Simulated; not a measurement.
# CH5FS2Si: one molecule under many settings

How do the results and run time of CH5FS2Si respond when the settings are drawn wide?

The runs use an electronic-structure code, Gaussian basis; the settings change from run to run.

## (1) The relaxed structure

The geometry comes from an earlier relaxation with PBE0-D4 in a triple-zeta def2 set; it is a stationary point, not always the lowest conformer.

10 atoms, charge 0, spin multiplicity 1.

Atoms are counted from 1 here; the program's logs count them from 0.

Bond lengths: C1–Si2 1.847 Å, C1–H6 1.093 Å, C1–H7 1.091 Å, C1–H8 1.092 Å, Si2–F3 1.601 Å, Si2–S4 2.135 Å, Si2–H9 1.484 Å, S4–S5 2.067 Å, S5–H10 1.346 Å. Angles: Si2–C1–H6 110.0°, Si2–C1–H7 110.7°, Si2–C1–H8 110.1°, H6–C1–H7 108.6°, H6–C1–H8 108.6°, H7–C1–H8 108.7°, C1–Si2–F3 108.4°, C1–Si2–S4 113.5°, C1–Si2–H9 113.6°, F3–Si2–S4 109.2°, F3–Si2–H9 107.8°, S4–Si2–H9 104.1°, Si2–S4–S5 98.9°, S4–S5–H10 97.7°.

## (2) rPW86-PBE/def2-TZVPP

This run has D3(BJ) dispersion.

The input, in.yaml:

```yaml
crystal:
  periodic: [false, false, false]
  atoms:
    - {symbol: C, position_ang: [-0.829045, -0.496278, 1.057387]}
    - {symbol: Si, position_ang: [0.534973, -0.742770, -0.163231]}
    - {symbol: F, position_ang: [1.886630, -0.157673, 0.464160]}
    - {symbol: S, position_ang: [0.171891, 0.195593, -2.046834]}
    - {symbol: S, position_ang: [-0.201612, 2.116865, -1.381611]}
    - {symbol: H, position_ang: [-0.559840, -0.947558, 2.015656]}
    - {symbol: H, position_ang: [-1.019683, 0.566911, 1.214080]}
    - {symbol: H, position_ang: [-1.746373, -0.966129, 0.695762]}
    - {symbol: H, position_ang: [0.772903, -2.166096, -0.508714]}
    - {symbol: H, position_ang: [1.073255, 2.545935, -1.343656]}
basis:
  gaussian: {orbitals: def2-TZVPP}
hamiltonian: {xc: {name: rPW86-PBE}, dispersion: d3bj}
output: {forces: true}
```

Started as:

```
dft run in.yaml --threads 4 --pin off --events-out ev --progress --plain --max-ram 10444MiB
```

What it wrote:

```text
Functional definition: rPW86-PBE
  name "rPW86-PBE"
  cite "Murray, Lee & Langreth, J. Chem. Theory Comput. 5, 2754 (2009) doi:10.1021/ct900365q"
  cite "Perdew, Burke & Ernzerhof, Phys. Rev. Lett. 77, 3865 (1996) doi:10.1103/PhysRevLett.77.3865"
  parent pbe
  exchange = rpw86_x
  correlation = pbe_c
1487 factors; their error is unknown
mean field evaluation 1: about -33413.1642 eV, gradient 7.3e1 eV
mean field evaluation 2: about -33395.6431 eV, gradient 1.1e2 eV
mean field evaluation 4: about -33423.6554 eV, gradient 1.1e1 eV
mean field evaluation 8: about -33423.9046 eV, gradient 8.0e-2 eV
mean field evaluation 16: about -33423.8753 eV, gradient 4.0e-4 eV
mean field -33423.87533077 eV, -1228.3047628892 hartree, gradient 3.5e-5 eV, S^2 0.000000; 0 other end points of the search recorded, 0 dependent functions left out
the calculation of the forces begins
reference -33423.87544397 eV, -1228.3047670495 hartree; 33, 33 occupied and 225, 225 virtual orbitals, 1487 factors
Total energy: -33424.16177709 eV, -1228.3152895975 hartree
Atom 0 at    -0.829045    -0.496278     1.057387 Å, force    -0.127527    -0.005947     0.126892 eV/Å
Atom 1 at     0.534973    -0.742770    -0.163231 Å, force    -0.397294    -0.428323    -0.213984 eV/Å
Atom 2 at     1.886630    -0.157673     0.464160 Å, force     0.720015     0.289759     0.346001 eV/Å
Atom 3 at     0.171891     0.195593    -2.046834 Å, force     0.016160    -0.381124    -0.493681 eV/Å
Atom 4 at    -0.201612     2.116865    -1.381611 Å, force    -0.303040     0.482265     0.129540 eV/Å
Atom 5 at    -0.559840    -0.947558     2.015656 Å, force     0.001273    -0.031552     0.093137 eV/Å
Atom 6 at    -1.019683     0.566911     1.214080 Å, force    -0.028407     0.088195     0.023702 eV/Å
Atom 7 at    -1.746373    -0.966129     0.695762 Å, force    -0.090082    -0.034441    -0.013816 eV/Å
Atom 8 at     0.772903    -2.166096    -0.508714 Å, force     0.002777    -0.082224    -0.015092 eV/Å
Atom 9 at     1.073255     2.545935    -1.343656 Å, force     0.206124     0.103391     0.017300 eV/Å
Dipole moment:    -0.153659    -0.035991     0.181734 e Å
```

Run time: 4.4 s. Hardware: 4 threads of AMD EPYC 7B13, shared host.

Largest force 0.850 eV/Å, dipole 1.16 D.

## (3) CAM-B3LYP/def2-SVP

This run has the search for lower states set to full.

in.yaml, as its differences from that of step 2:

```diff
@@ -14,4 +14,5 @@
 basis:
-  gaussian: {orbitals: def2-TZVPP}
-hamiltonian: {xc: {name: rPW86-PBE}, dispersion: d3bj}
+  gaussian: {orbitals: def2-SVP}
+hamiltonian: {xc: {name: CAM-B3LYP}}
+scf: {lower_state_search: full}
 output: {forces: true}
```

Launched as before.

What it wrote:

```text
Functional definition: CAM-B3LYP
  name "CAM-B3LYP"
  cite "Yanai, Tew & Handy, Chem. Phys. Lett. 393, 51 (2004) doi:10.1016/j.cplett.2004.06.011"
  cite "Iikura, Tsuneda, Yanai & Hirao, J. Chem. Phys. 115, 3540 (2001) doi:10.1063/1.1383587"
  cite "Becke, Phys. Rev. A 38, 3098 (1988) doi:10.1103/PhysRevA.38.3098"
  cite "Lee, Yang & Parr, Phys. Rev. B 37, 785 (1988) doi:10.1103/PhysRevB.37.785"
  cite "Vosko, Wilk & Nusair, Can. J. Phys. 58, 1200 (1980) doi:10.1139/p80-159"
  parameter alpha = 0.19
  parameter beta = 0.46
  parameter omega = 0.33/bohr
  parameter ac = 0.81
  # Exact exchange under (alpha + beta erf(omega r))/r, Becke's under what is left of 1/r.
  exchange = (1 - alpha - beta)*b88_x + beta*b88_x_sr(omega) + alpha*exact_x + beta*exact_x_lr(omega)
  correlation = (1 - ac)*vwn5_c + ac*lyp_c
1020 factors; integrals over basis functions are off by at most 1.2e-3 eV
346 factors; integrals over basis functions are off by at most 1.4e-5 eV
mean field evaluation 1: about -33369.3360 eV, gradient 4.4e1 eV
mean field evaluation 2: about -33369.4101 eV, gradient 4.4e1 eV
mean field evaluation 4: about -33373.3856 eV, gradient 5.3e0 eV
mean field evaluation 8: about -33373.4365 eV, gradient 2.6e-1 eV
mean field evaluation 16: about -33373.4367 eV, gradient 1.9e-4 eV
mean field -33373.43669863 eV, -1226.4511773468 hartree, gradient 5.4e-5 eV, S^2 0.000000; 0 other end points of the search recorded, 0 dependent functions left out
the calculation of the forces begins
reference -33373.43681612 eV, -1226.4511816644 hartree; 33, 33 occupied and 74, 74 virtual orbitals, 1020 factors
Total energy: -33373.43681612 eV, -1226.4511816644 hartree
Atom 0 at    -0.829045    -0.496278     1.057387 Å, force     0.140993    -0.027241    -0.126819 eV/Å
Atom 1 at     0.534973    -0.742770    -0.163231 Å, force    -0.564363    -0.497222    -0.235351 eV/Å
Atom 2 at     1.886630    -0.157673     0.464160 Å, force     0.706715     0.337270     0.322606 eV/Å
Atom 3 at     0.171891     0.195593    -2.046834 Å, force     0.073293    -0.445611    -0.318215 eV/Å
Atom 4 at    -0.201612     2.116865    -1.381611 Å, force    -0.265453     0.544236     0.147856 eV/Å
Atom 5 at    -0.559840    -0.947558     2.015656 Å, force     0.054982    -0.108255     0.239538 eV/Å
Atom 6 at    -1.019683     0.566911     1.214080 Å, force    -0.052927     0.260747     0.041041 eV/Å
Atom 7 at    -1.746373    -0.966129     0.695762 Å, force    -0.240399    -0.111671    -0.074309 eV/Å
Atom 8 at     0.772903    -2.166096    -0.508714 Å, force    -0.007702    -0.012442    -0.000037 eV/Å
Atom 9 at     1.073255     2.545935    -1.343656 Å, force     0.154860     0.060189     0.003690 eV/Å
Dipole moment:    -0.119093    -0.033452     0.207347 e Å
```

It took 1.6 s on 4 threads of AMD EPYC 7B13, shared host.

Largest force 0.847 eV/Å, dipole 1.16 D.

## (4) wPBEh/def2-mTZVP

Options: a point charge of 0.50 e beside it.

in.yaml, as its differences from that of step 3:

```diff
@@ -14,5 +14,3 @@
 basis:
-  gaussian: {orbitals: def2-SVP}
-hamiltonian: {xc: {name: CAM-B3LYP}}
-scf: {lower_state_search: full}
-output: {forces: true}
+  gaussian: {orbitals: def2-mTZVP, point_charges: [{charge: 0.50, position_ang: [5.256, 0.343, 0.061]}]}
+hamiltonian: {xc: {name: wPBEh}}
```

Same command.

What it wrote:

```text
Functional definition: wPBEh
  name "wPBEh"
  cite "Heyd, Scuseria & Ernzerhof, J. Chem. Phys. 118, 8207 (2003) doi:10.1063/1.1564060"
  cite "Krukau, Vydrov, Izmaylov & Scuseria, J. Chem. Phys. 125, 224106 (2006) doi:10.1063/1.2404663"
  cite "Heyd & Scuseria, J. Chem. Phys. 120, 7274 (2004) doi:10.1063/1.1668634"
  cite "Ernzerhof & Perdew, J. Chem. Phys. 109, 3313 (1998) doi:10.1063/1.476928"
  cite "Perdew, Burke & Ernzerhof, Phys. Rev. Lett. 77, 3865 (1996) doi:10.1103/PhysRevLett.77.3865"
  parent pbe
  parameter a = 0.25
  parameter omega = 0.11/bohr
  exchange = wpbe_x - a*pbe_x_sr(omega) + a*exact_x_sr(omega)
  correlation = pbe_c
1069 factors; integrals over basis functions are off by at most 1.1e-3 eV
121 factors; integrals over basis functions are off by at most 3.5e-7 eV
mean field evaluation 1: about -33368.5906 eV, gradient 5.8e1 eV
mean field evaluation 2: about -33364.2723 eV, gradient 7.2e1 eV
mean field evaluation 4: about -33375.1914 eV, gradient 4.0e0 eV
mean field evaluation 8: about -33375.3895 eV, gradient 3.5e-1 eV
mean field evaluation 16: about -33375.3898 eV, gradient 1.7e-4 eV
mean field -33375.38979955 eV, -1226.5229524818 hartree, gradient 4.6e-5 eV, S^2 0.000000; 0 other end points of the search recorded, 0 dependent functions left out
reference -33375.38984068 eV, -1226.5229539934 hartree; 33, 33 occupied and 86, 86 virtual orbitals, 1069 factors
Total energy: -33375.38984068 eV, -1226.5229539934 hartree
```

It took 1.4 s on 4 threads of AMD EPYC 7B13, shared host.

## (5) B3LYP/x2c-TZVPPall

Set apart from the defaults: density fitting with cc-pVTZ-jkfit, D3(BJ) dispersion.

in.yaml, as its differences from that of step 4:

```diff
@@ -14,3 +14,4 @@
 basis:
-  gaussian: {orbitals: def2-mTZVP, point_charges: [{charge: 0.50, position_ang: [5.256, 0.343, 0.061]}]}
-hamiltonian: {xc: {name: wPBEh}}
+  gaussian: {orbitals: x2c-TZVPPall, fitting: {mean_field: cc-pVTZ-jkfit}}
+hamiltonian: {xc: {name: B3LYP}, dispersion: d3bj}
+output: {forces: true}
```

The command is unchanged.

What it wrote:

```text
Functional definition: B3LYP
  name "B3LYP"
  cite "Stephens, Devlin, Chabalowski & Frisch, J. Phys. Chem. 98, 11623 (1994) doi:10.1021/j100096a001"
  cite "Becke, Phys. Rev. A 38, 3098 (1988) doi:10.1103/PhysRevA.38.3098"
  cite "Lee, Yang & Parr, Phys. Rev. B 37, 785 (1988) doi:10.1103/PhysRevB.37.785"
  cite "Vosko, Wilk & Nusair, Can. J. Phys. 58, 1200 (1980) doi:10.1139/p80-159"
  parameter a0 = 0.2
  parameter ax = 0.72
  parameter ac = 0.81
  exchange = (1 - a0 - ax)*slater_x + ax*b88_x + a0*exact_x
  correlation = (1 - ac)*vwn_rpa_c + ac*lyp_c
671 factors; integrals over basis functions are off by at most 1.3e0 eV
mean field evaluation 1: about -33462.4928 eV, gradient 6.1e1 eV
mean field evaluation 2: about -33457.3433 eV, gradient 7.7e1 eV
mean field evaluation 4: about -33469.8299 eV, gradient 4.6e0 eV
mean field evaluation 8: about -33469.8739 eV, gradient 7.3e-2 eV
mean field evaluation 16: about -33469.8739 eV, gradient 3.2e-5 eV
mean field -33469.87386478 eV, -1229.9951778353 hartree, gradient 3.2e-5 eV, S^2 0.000000; 0 other end points of the search recorded, 0 dependent functions left out
the calculation of the forces begins
reference -33469.87413812 eV, -1229.9951878805 hartree; 33, 33 occupied and 225, 225 virtual orbitals, 671 factors
Total energy: -33470.39196543 eV, -1230.0142176832 hartree
Relativity: scalar
Atom 0 at    -0.829045    -0.496278     1.057387 Å, force    -0.082137     0.014405     0.086846 eV/Å
Atom 1 at     0.534973    -0.742770    -0.163231 Å, force    -0.048379    -0.288449    -0.053850 eV/Å
Atom 2 at     1.886630    -0.157673     0.464160 Å, force     0.172631     0.071493     0.090160 eV/Å
Atom 3 at     0.171891     0.195593    -2.046834 Å, force     0.032001    -0.327205    -0.254105 eV/Å
Atom 4 at    -0.201612     2.116865    -1.381611 Å, force    -0.061500     0.419444     0.102252 eV/Å
Atom 5 at    -0.559840    -0.947558     2.015656 Å, force    -0.031261     0.029620    -0.045998 eV/Å
Atom 6 at    -1.019683     0.566911     1.214080 Å, force     0.004863    -0.076100    -0.003881 eV/Å
Atom 7 at    -1.746373    -0.966129     0.695762 Å, force     0.044968     0.033268     0.031115 eV/Å
Atom 8 at     0.772903    -2.166096    -0.508714 Å, force    -0.020567     0.104238     0.039123 eV/Å
Atom 9 at     1.073255     2.545935    -1.343656 Å, force    -0.010619     0.019286     0.008337 eV/Å
Dipole moment:    -0.159149    -0.043696     0.178317 e Å
```

It took 2.8 s on 4 threads of AMD EPYC 7B13, shared host.

Largest force 0.436 eV/Å, dipole 1.17 D.

## (6) SVWN5/6-31G

in.yaml, as its differences from that of step 5:

```diff
@@ -14,4 +14,4 @@
 basis:
-  gaussian: {orbitals: x2c-TZVPPall, fitting: {mean_field: cc-pVTZ-jkfit}}
-hamiltonian: {xc: {name: B3LYP}, dispersion: d3bj}
+  gaussian: {orbitals: 6-31G}
+hamiltonian: {xc: {name: SVWN5}}
 output: {forces: true}
```

Launched as before.

What it wrote:

```text
Functional definition: SVWN5
  name "SVWN5"
  cite "Dirac, Proc. Camb. Phil. Soc. 26, 376 (1930) doi:10.1017/S0305004100016108"
  cite "Slater, Phys. Rev. 81, 385 (1951) doi:10.1103/PhysRev.81.385"
  cite "Vosko, Wilk & Nusair, Can. J. Phys. 58, 1200 (1980) doi:10.1139/p80-159"
  exchange = slater_x
  correlation = vwn5_c
787 factors; integrals over basis functions are off by at most 2.8e-4 eV
mean field evaluation 1: about -33239.7310 eV, gradient 5.7e1 eV
mean field evaluation 2: about -33229.5204 eV, gradient 8.6e1 eV
mean field evaluation 4: about -33246.9241 eV, gradient 6.0e0 eV
mean field evaluation 8: about -33246.9933 eV, gradient 3.7e-1 eV
mean field evaluation 16: about -33246.9938 eV, gradient 5.9e-5 eV
mean field -33246.99376841 eV, -1221.8044853673 hartree, gradient 5.9e-5 eV, S^2 0.000000; 0 other end points of the search recorded, 0 dependent functions left out
the calculation of the forces begins
reference -33246.99380191 eV, -1221.8044865984 hartree; 33, 33 occupied and 34, 34 virtual orbitals, 787 factors
Total energy: -33246.99380191 eV, -1221.8044865984 hartree
Atom 0 at    -0.829045    -0.496278     1.057387 Å, force     0.006160     0.022726    -0.080913 eV/Å
Atom 1 at     0.534973    -0.742770    -0.163231 Å, force    -2.444860    -1.808964    -0.275329 eV/Å
Atom 2 at     1.886630    -0.157673     0.464160 Å, force     3.002922     1.361025     1.376324 eV/Å
Atom 3 at     0.171891     0.195593    -2.046834 Å, force     0.252932    -2.334776    -2.007250 eV/Å
Atom 4 at    -0.201612     2.116865    -1.381611 Å, force    -1.702284     2.575483     0.832603 eV/Å
Atom 5 at    -0.559840    -0.947558     2.015656 Å, force     0.096850    -0.141734     0.344433 eV/Å
Atom 6 at    -1.019683     0.566911     1.214080 Å, force    -0.089203     0.440398     0.063608 eV/Å
Atom 7 at    -1.746373    -0.966129     0.695762 Å, force    -0.342194    -0.165536    -0.129196 eV/Å
Atom 8 at     0.772903    -2.166096    -0.508714 Å, force     0.061236    -0.516822    -0.188716 eV/Å
Atom 9 at     1.073255     2.545935    -1.343656 Å, force     1.158440     0.568202     0.064436 eV/Å
Dipole moment:    -0.126609    -0.136160     0.313769 e Å
```

Run time: 0.75 s. Hardware: 4 threads of AMD EPYC 7B13, shared host.

Largest force 3.573 eV/Å, dipole 1.75 D.

## (7) SPW92/def2-SVPD

Set apart from the defaults: relativity set to none.

in.yaml, as its differences from that of step 6:

```diff
@@ -14,4 +14,4 @@
 basis:
-  gaussian: {orbitals: 6-31G}
-hamiltonian: {xc: {name: SVWN5}}
+  gaussian: {orbitals: def2-SVPD}
+hamiltonian: {xc: {name: SPW92}, pseudopotentials: {relativity: none}}
 output: {forces: true}
```

Launched as before.

What it wrote:

```text
Functional definition: SPW92
  name "SPW92"
  cite "Dirac, Proc. Camb. Phil. Soc. 26, 376 (1930) doi:10.1017/S0305004100016108"
  cite "Slater, Phys. Rev. 81, 385 (1951) doi:10.1103/PhysRev.81.385"
  cite "Perdew & Wang, Phys. Rev. B 45, 13244 (1992) doi:10.1103/PhysRevB.45.13244"
  exchange = slater_x
  correlation = pw_c
1442 factors; their error is unknown
mean field evaluation 1: about -33232.3127 eV, gradient 6.2e1 eV
mean field evaluation 2: about -33218.2455 eV, gradient 9.7e1 eV
mean field evaluation 4: about -33240.6678 eV, gradient 8.5e0 eV
mean field evaluation 8: about -33240.8279 eV, gradient 2.0e-1 eV
mean field evaluation 16: about -33240.7933 eV, gradient 2.8e-4 eV
mean field -33240.79327946 eV, -1221.5766216011 hartree, gradient 5.1e-5 eV, S^2 0.000000; 0 other end points of the search recorded, 0 dependent functions left out
the calculation of the forces begins
reference -33240.79333583 eV, -1221.5766236727 hartree; 33, 33 occupied and 128, 128 virtual orbitals, 1442 factors
Total energy: -33240.79333583 eV, -1221.5766236727 hartree
Atom 0 at    -0.829045    -0.496278     1.057387 Å, force     0.448767    -0.069302    -0.382824 eV/Å
Atom 1 at     0.534973    -0.742770    -0.163231 Å, force    -1.230802    -0.287681    -0.213704 eV/Å
Atom 2 at     1.886630    -0.157673     0.464160 Å, force     1.111779     0.500910     0.496636 eV/Å
Atom 3 at     0.171891     0.195593    -2.046834 Å, force     0.089577    -0.337279    -0.305585 eV/Å
Atom 4 at    -0.201612     2.116865    -1.381611 Å, force    -0.700339     0.196298     0.177884 eV/Å
Atom 5 at    -0.559840    -0.947558     2.015656 Å, force     0.158701    -0.230254     0.481292 eV/Å
Atom 6 at    -1.019683     0.566911     1.214080 Å, force    -0.088129     0.600818     0.054567 eV/Å
Atom 7 at    -1.746373    -0.966129     0.695762 Å, force    -0.459268    -0.244086    -0.214049 eV/Å
Atom 8 at     0.772903    -2.166096    -0.508714 Å, force     0.074544    -0.311966    -0.107224 eV/Å
Atom 9 at     1.073255     2.545935    -1.343656 Å, force     0.595170     0.182542     0.013008 eV/Å
Dipole moment:    -0.167667    -0.061676     0.201543 e Å
```

Run time: 1.1 s. Hardware: 4 threads of AMD EPYC 7B13, shared host.

Largest force 1.317 eV/Å, dipole 1.29 D.

## (8) B97/def2-TZVPD

Options: a grid of angular degree 47, finite nuclei, high accuracy.

in.yaml, as its differences from that of step 7:

```diff
@@ -14,4 +14,5 @@
 basis:
-  gaussian: {orbitals: def2-SVPD}
-hamiltonian: {xc: {name: SPW92}, pseudopotentials: {relativity: none}}
+  gaussian: {orbitals: def2-TZVPD, final_grid: {core_spheres: 20, valence_spheres: 16, degree: 47}, nuclear_model: gaussian}
+hamiltonian: {xc: {name: B97}}
+accuracy: high
 output: {forces: true}
```

Launched as before.

What it wrote:

```text
Functional definition: B97
  name "B97"
  cite "Becke, J. Chem. Phys. 107, 8554 (1997) doi:10.1063/1.475007"
  parameter cx = 0.1943
  parameter cx0 = 0.8094
  parameter cx1 = 0.5073
  parameter cx2 = 0.7481
  parameter css0 = 0.1737
  parameter css1 = 2.3487
  parameter css2 = -2.4868
  parameter cos0 = 0.9454
  parameter cos1 = 0.7471
  parameter cos2 = -4.5961
  exchange = spin_sum(e_x_unif_s*poly(b97_u_x, cx0, cx1, cx2)) + cx*exact_x
  correlation = spin_sum(e_c_pw_same_spin*poly(b97_u_same, css0, css1, css2))
      + integral(e_c_pw_opposite_spin*poly(b97_u_opposite, cos0, cos1, cos2))
4214 factors; integrals over basis functions are off by at most 3.9e-9 eV
mean field evaluation 1: about -33377.4414 eV, gradient 5.8e1 eV
mean field evaluation 2: about -33373.0544 eV, gradient 7.3e1 eV
mean field evaluation 4: about -33384.1710 eV, gradient 4.1e0 eV
mean field evaluation 8: about -33384.3680 eV, gradient 5.4e-1 eV
mean field evaluation 16: about -33384.3688 eV, gradient 3.5e-4 eV
mean field -33384.36878341 eV, -1226.8529240523 hartree, gradient 1.8e-8 eV, S^2 0.000000; 0 other end points of the search recorded, 0 dependent functions left out
the calculation of the forces begins
reference -33384.36878736 eV, -1226.8529241977 hartree; 33, 33 occupied and 224, 224 virtual orbitals, 4214 factors
Total energy: -33384.36878736 eV, -1226.8529241977 hartree
Atom 0 at    -0.829045    -0.496278     1.057387 Å, force    -0.077026    -0.003733     0.079516 eV/Å
Atom 1 at     0.534973    -0.742770    -0.163231 Å, force    -0.060416    -0.268528    -0.043316 eV/Å
Atom 2 at     1.886630    -0.157673     0.464160 Å, force     0.260283     0.086939     0.122669 eV/Å
Atom 3 at     0.171891     0.195593    -2.046834 Å, force     0.030003    -0.307735    -0.339315 eV/Å
Atom 4 at    -0.201612     2.116865    -1.381611 Å, force    -0.134674     0.428355     0.077320 eV/Å
Atom 5 at    -0.559840    -0.947558     2.015656 Å, force    -0.002853    -0.020717     0.057759 eV/Å
Atom 6 at    -1.019683     0.566911     1.214080 Å, force    -0.023764     0.035191     0.029862 eV/Å
Atom 7 at    -1.746373    -0.966129     0.695762 Å, force    -0.056880    -0.021425     0.002469 eV/Å
Atom 8 at     0.772903    -2.166096    -0.508714 Å, force     0.000655     0.013229     0.009455 eV/Å
Atom 9 at     1.073255     2.545935    -1.343656 Å, force     0.064672     0.058423     0.003582 eV/Å
Dipole moment:    -0.159126    -0.056056     0.190927 e Å
```

Wall time 19 s (4 threads of AMD EPYC 7B13, shared host); peak memory 2 GiB.

Largest force 0.459 eV/Å, dipole 1.22 D.

[end of part 1 of 2]
